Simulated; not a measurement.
# BHBr (doublet): correlated methods under varied settings

Aim: run BHBr (doublet) at one geometry under a spread of methods and options, and see what each costs and gives.

Method: the settings change from run to run; program: unnamed code, Gaussian basis.

35 further runs of the same task are left out: 6 for a known fault of the program, 12 that didn't finish, 17 set aside as unsound or not needed. Runs told in other sessions of the task aren't counted.

## Step 1: What is computed

The geometry is a PBE0/def2-TZVP stationary point (not a proven minimum) of the parent state, kept for this charge and spin. No spin-orbit coupling is included. The filled d shell of Br may be among the frozen orbitals whatever the setting's name suggests.

3 atoms, charge 0, spin multiplicity 2.

Atoms are counted from 1 here; the program's logs count them from 0.

Bond lengths: B1–Br2 1.977 Å, B1–H3 1.279 Å. Angles: Br2–B1–H3 79.0°.

## Step 2: MRCISD+Q(relaxed)(1,2)/STO-3G

in.yaml reads:

```yaml
crystal:
  periodic: [false, false, false]
  atoms:
    - {symbol: B, position_ang: [0.000000, -0.188124, 1.715115]}
    - {symbol: Br, position_ang: [0.000000, 0.011759, -0.252218]}
    - {symbol: H, position_ang: [0.000000, 1.085637, 1.598465]}
basis:
  gaussian: {orbitals: STO-3G}
magnetization: {spin_polarized: false, initial_magnetization: 1}
correlation: {method: fic_mrcisd_q_relaxed, electrons: outside_noble_gas, active_space: {window: {electrons: 1, orbitals: 2}}}
```

Launch:

```sh
$ dft run in.yaml --threads 1 --pin off --events-out ev --progress --plain --max-ram 2393MiB
```

What it wrote:

```text
Functional definition: HF
  name "HF"
  cite "Fock, Z. Phys. 61, 126 (1930) doi:10.1007/BF01340294"
  parent pbe
  exchange = exact_x
  correlation = 0
254 factors; integrals over basis functions are off by at most 2.4e-5 eV
mean field evaluation 1: about -69917.3818 eV, gradient 1.3e1 eV
mean field evaluation 2: about -69917.4060 eV, gradient 1.3e1 eV
mean field evaluation 4: about -69919.0649 eV, gradient 3.3e0 eV
mean field evaluation 8: about -69919.2891 eV, gradient 1.3e-1 eV
mean field -69919.28936909 eV, -2569.4864913175 hartree, gradient 1.1e-6 eV, S^2 0.750000; 0 other end points of the search recorded, 0 dependent functions left out
reference -69919.28936909 eV, -2569.4864913175 hartree; 21, 20 occupied and 3, 4 virtual orbitals, 254 factors
state -69919.28936909 eV, -2569.4864913176 hartree
contracted CI cycle   1: correlation 0.00000000 eV, 0.0000000000 hartree, residual 7.24e0 eV
contracted CI cycle   2: correlation -1.40089225 eV, -0.0514818407 hartree, residual 1.92e0 eV
contracted CI cycle   3: correlation -1.54501602 eV, -0.0567782913 hartree, residual 6.61e-1 eV
contracted CI cycle   4: correlation -1.56253904 eV, -0.0574222507 hartree, residual 2.25e-1 eV
contracted CI cycle   5: correlation -1.56524550 eV, -0.0575217111 hartree, residual 1.07e-1 eV
contracted CI cycle   6: correlation -1.56567263 eV, -0.0575374078 hartree, residual 3.84e-2 eV
contracted CI cycle   7: correlation -1.56575609 eV, -0.0575404750 hartree, residual 1.95e-2 eV
contracted CI cycle   8: correlation -1.56577207 eV, -0.0575410624 hartree, residual 7.61e-3 eV
contracted CI cycle   9: correlation -1.56577386 eV, -0.0575411280 hartree, residual 1.87e-3 eV
contracted CI cycle  10: correlation -1.56577395 eV, -0.0575411313 hartree, residual 5.59e-4 eV
state -69919.28936909 eV, -2569.4864913176 hartree; corrected -69920.96054768 eV, -2569.5479059981 hartree
WARN: 1 active orbitals are nearly empty or full. The corrections depend on them more than the energy does, and are more stable in an active space without them
Total energy: -69920.96054768 eV, -2569.5479059981 hartree
```

Wall time 0.42 s (1 thread of INTEL XEON PLATINUM 8581C at 2.10GHz, shared host).

From the report: 1 determinant; active occupations 1.00, 0.00. The report marks this result as in doubt.

## Step 3: HF (UHF)/cc-pVDZ

in.yaml reads:

```yaml
crystal:
  periodic: [false, false, false]
  atoms:
    - {symbol: B, position_ang: [0.000000, -0.188124, 1.715115]}
    - {symbol: Br, position_ang: [0.000000, 0.011759, -0.252218]}
    - {symbol: H, position_ang: [0.000000, 1.085637, 1.598465]}
basis:
  gaussian: {orbitals: cc-pVDZ}
magnetization: {spin_polarized: true, initial_magnetization: 1}
hamiltonian: {xc: hf}
output: {forces: true, orbitals: {seedname: orbitals}}
```

The command is unchanged.

What it wrote:

```text
Functional definition: HF
  name "HF"
  cite "Fock, Z. Phys. 61, 126 (1930) doi:10.1007/BF01340294"
  parent pbe
  exchange = exact_x
  correlation = 0
492 factors; integrals over basis functions are off by at most 9.5e-4 eV
mean field evaluation 1: about -70681.9801 eV, gradient 8.4e0 eV
mean field evaluation 2: about -70681.9968 eV, gradient 8.4e0 eV
mean field evaluation 4: about -70682.9948 eV, gradient 2.3e0 eV
mean field evaluation 8: about -70683.2023 eV, gradient 3.5e-1 eV
mean field evaluation 16: about -70683.2092 eV, gradient 2.3e-5 eV
mean field -70683.20917245 eV, -2597.5600262874 hartree, gradient 2.3e-5 eV, S^2 0.758958; 0 other end points of the search recorded, 0 dependent functions left out
the calculation of the forces begins
reference -70683.20917245 eV, -2597.5600262874 hartree; 21, 20 occupied and 25, 26 virtual orbitals, 492 factors
Total energy: -70683.20917245 eV, -2597.5600262874 hartree
Atom 0 at     0.000000    -0.188124     1.715115 Å, force    -0.000000     3.345781    -2.430853 eV/Å
Atom 1 at     0.000000     0.011759    -0.252218 Å, force     0.000000    -1.985903    -0.902560 eV/Å
Atom 2 at     0.000000     1.085637     1.598465 Å, force     0.000000    -1.359878     3.333413 eV/Å
Dipole moment:     0.000000    -0.003439     0.246640 e Å
```

Wall time 0.69 s (1 thread of INTEL XEON PLATINUM 8581C at 2.10GHz, shared host).

From the report: ⟨S²⟩ of the determinant 0.759 (pure doublet: 0.75).

## Step 4: CASSCF(3,2)/STO-3G

in.yaml reads:

```yaml
crystal:
  periodic: [false, false, false]
  atoms:
    - {symbol: B, position_ang: [0.000000, -0.188124, 1.715115]}
    - {symbol: Br, position_ang: [0.000000, 0.011759, -0.252218]}
    - {symbol: H, position_ang: [0.000000, 1.085637, 1.598465]}
basis:
  gaussian: {orbitals: STO-3G}
magnetization: {spin_polarized: false, initial_magnetization: 1}
correlation: {active_space: {window: {electrons: 3, orbitals: 2}}}
```

Launched as before.

What it wrote:

```text
Functional definition: HF
  name "HF"
  cite "Fock, Z. Phys. 61, 126 (1930) doi:10.1007/BF01340294"
  parent pbe
  exchange = exact_x
  correlation = 0
254 factors; integrals over basis functions are off by at most 2.4e-5 eV
mean field evaluation 1: about -69917.3818 eV, gradient 1.3e1 eV
mean field evaluation 2: about -69917.4060 eV, gradient 1.3e1 eV
mean field evaluation 4: about -69919.0649 eV, gradient 3.3e0 eV
mean field evaluation 8: about -69919.2891 eV, gradient 1.3e-1 eV
mean field -69919.28936909 eV, -2569.4864913175 hartree, gradient 1.1e-6 eV, S^2 0.750000; 0 other end points of the search recorded, 0 dependent functions left out
reference -69919.28936909 eV, -2569.4864913175 hartree; 21, 20 occupied and 3, 4 virtual orbitals, 254 factors
state -69919.28936909 eV, -2569.4864913175 hartree
Total energy: -69919.28936909 eV, -2569.4864913175 hartree
```

Wall time 0.18 s (1 thread of INTEL XEON PLATINUM 8581C at 2.10GHz, shared host).

From the report: 2 determinants; active occupations 2.00, 1.00. With so small a space the active step adds no correlation: the energy is the mean field's.

## Step 5: CCSDT(Q)/B on UHF/cc-pVDZ

in.yaml reads:

```yaml
crystal:
  periodic: [false, false, false]
  atoms:
    - {symbol: B, position_ang: [0.000000, -0.188124, 1.715115]}
    - {symbol: Br, position_ang: [0.000000, 0.011759, -0.252218]}
    - {symbol: H, position_ang: [0.000000, 1.085637, 1.598465]}
basis:
  gaussian: {orbitals: cc-pVDZ, fitting: {mean_field: def2-universal-jkfit}}
magnetization: {spin_polarized: true, initial_magnetization: 1}
correlation: {method: ccsdt_q_b, electrons: outside_noble_gas, diis_vectors: 4}
scf: {omitted_lower_state_checks: [cluster_reference]}
output: {forces: true}
```

Launched as before.

What it wrote:

```text
Functional definition: HF
  name "HF"
  cite "Fock, Z. Phys. 61, 126 (1930) doi:10.1007/BF01340294"
  parent pbe
  exchange = exact_x
  correlation = 0
these checks for a lower state are left out or cut short: cluster_reference
359 factors; integrals over basis functions are off by at most 3.4e-1 eV
mean field evaluation 1: about -70681.9987 eV, gradient 8.4e0 eV
mean field evaluation 2: about -70682.7709 eV, gradient 4.2e0 eV
mean field evaluation 4: about -70683.1359 eV, gradient 1.1e0 eV
mean field evaluation 8: about -70683.2077 eV, gradient 3.7e-3 eV
mean field -70683.20774026 eV, -2597.5599736557 hartree, gradient 1.2e-6 eV, S^2 0.758957; 0 other end points of the search recorded, 0 dependent functions left out
15 core orbitals not correlated: weight in the atoms' cores, before any rotation towards them, 1.000 or more for the frozen orbitals, at most 0.000 for the correlated occupied ones
reference -70683.20774026 eV, -2597.5599736557 hartree; 6, 5 occupied and 25, 26 virtual orbitals, 359 factors
second order -4.92805672 eV of doubles, -0.00000000 eV of singles
cycle   1  -5.34907373 eV  change   -4.2e-1 eV  update   8.7e-2
cycle   2  -5.60099508 eV  change   -2.5e-1 eV  update   4.3e-2
cycle   3  -5.81210267 eV  change   -2.1e-1 eV  update   3.2e-2
cycle   4  -5.80407771 eV  change    8.0e-3 eV  update   1.4e-2
cycle   5  -5.80727639 eV  change   -3.2e-3 eV  update   9.8e-3
cycle   6  -5.81510991 eV  change   -7.8e-3 eV  update   5.3e-3
cycle   7  -5.81784882 eV  change   -2.7e-3 eV  update   3.4e-3
cycle   8  -5.82016140 eV  change   -2.3e-3 eV  update   1.5e-3
cycle   9  -5.82078159 eV  change   -6.2e-4 eV  update   8.8e-4
cycle  10  -5.82106766 eV  change   -2.9e-4 eV  update   4.8e-4
cycle  11  -5.82159392 eV  change   -5.3e-4 eV  update   2.9e-4
cycle  12  -5.82172086 eV  change   -1.3e-4 eV  update   1.7e-4
cycle  13  -5.82186615 eV  change   -1.5e-4 eV  update   1.1e-4
cycle  14  -5.82190504 eV  change   -3.9e-5 eV  update   6.5e-5
cycle  15  -5.82191109 eV  change   -6.1e-6 eV  update   3.7e-5
cycle  16  -5.82191656 eV  change   -5.5e-6 eV  update   2.6e-5
cycle  17  -5.82191222 eV  change    4.3e-6 eV  update   1.8e-5
cycle  18  -5.82191923 eV  change   -7.0e-6 eV  update   1.2e-5
cycle  19  -5.82191895 eV  change    2.7e-7 eV  update   6.9e-6
cycle  20  -5.82192258 eV  change   -3.6e-6 eV  update   3.6e-6
cycle  21  -5.82192482 eV  change   -2.2e-6 eV  update   2.2e-6
cycle  22  -5.82192573 eV  change   -9.1e-7 eV  update   1.0e-6
cycle  23  -5.82192642 eV  change   -6.9e-7 eV  update   6.0e-7
perturbative correction -0.00909092 eV, -0.0003340850 hartree
the calculation of the forces begins
Total energy: -70689.03875760 eV, -2597.7742595904 hartree
Atom 0 at     0.000000    -0.188124     1.715115 Å, force    -0.000000     2.344119    -2.021038 eV/Å
Atom 1 at     0.000000     0.011759    -0.252218 Å, force     0.000000    -1.634239    -0.673800 eV/Å
Atom 2 at     0.000000     1.085637     1.598465 Å, force     0.000000    -0.709879     2.694839 eV/Å
Dipole moment:     0.000000     0.040150     0.038760 e Å
Checks for a lower state left out: cluster_reference
```

It took 1.7 min on 1 thread of INTEL XEON PLATINUM 8581C at 2.10GHz, shared host; peak memory 1.4 GiB.

From the report: ⟨S²⟩ of the determinant 0.759 (pure doublet: 0.75); correlation -5.8310 eV; T1 0.032; largest double amplitude 0.05.

## Step 6: The runs in one table

Where basis and cores are those of an earlier UCCSDT(Q)/cc-pVDZ run (-70689.0463 eV), and the records show the same count of frozen orbitals and kind of state, the miss against it is given; a blank cell means that this couldn't be shown. † marks a result that the program doubts.

| level | correlated | functions | energy (eV) | from UCCSDT(Q) (meV) | time |
| --- | --- | --- | --- | --- | --- |
| MRCISD+Q(relaxed)(1,2)/STO-3G † | outside noble gas | 24 | -69920.9605 |  | 0.42 s |
| HF (UHF)/cc-pVDZ |  | 46 | -70683.2092 | 5837.1 | 0.69 s |
| CASSCF(3,2)/STO-3G |  | 24 | -69919.2894 |  | 0.18 s |
| CCSDT(Q)/B on UHF/cc-pVDZ | outside noble gas | 46 | -70689.0388 | 7.5 | 1.7 min |

## Step 7: Outcome

| quantity | value |
| --- | --- |
| runs | 4 |
| quickest | CASSCF(3,2)/STO-3G, 0.18 s |
| slowest | CCSDT(Q)/B on UHF/cc-pVDZ, 1.7 min |

What this shows: Total energies in different bases, with other cores or another treatment of relativity can't be set against each other. «valence» and «outside noble gas» are the program's key words; the logs give how many orbitals each freezes, and for Ga to Kr the 3d shell needn't follow the word's plain sense. CCSDT(Q)/B on UHF/cc-pVDZ took 581 times as long as CASSCF(3,2)/STO-3G; the jobs differ in more than the method. Hartree-Fock, CASSCF and CASCI lack dynamic correlation by design.

Hardware used for the timed runs behind this: one thread of Intel Xeon Platinum 8581C. The machines were shared, and the program was a development build.
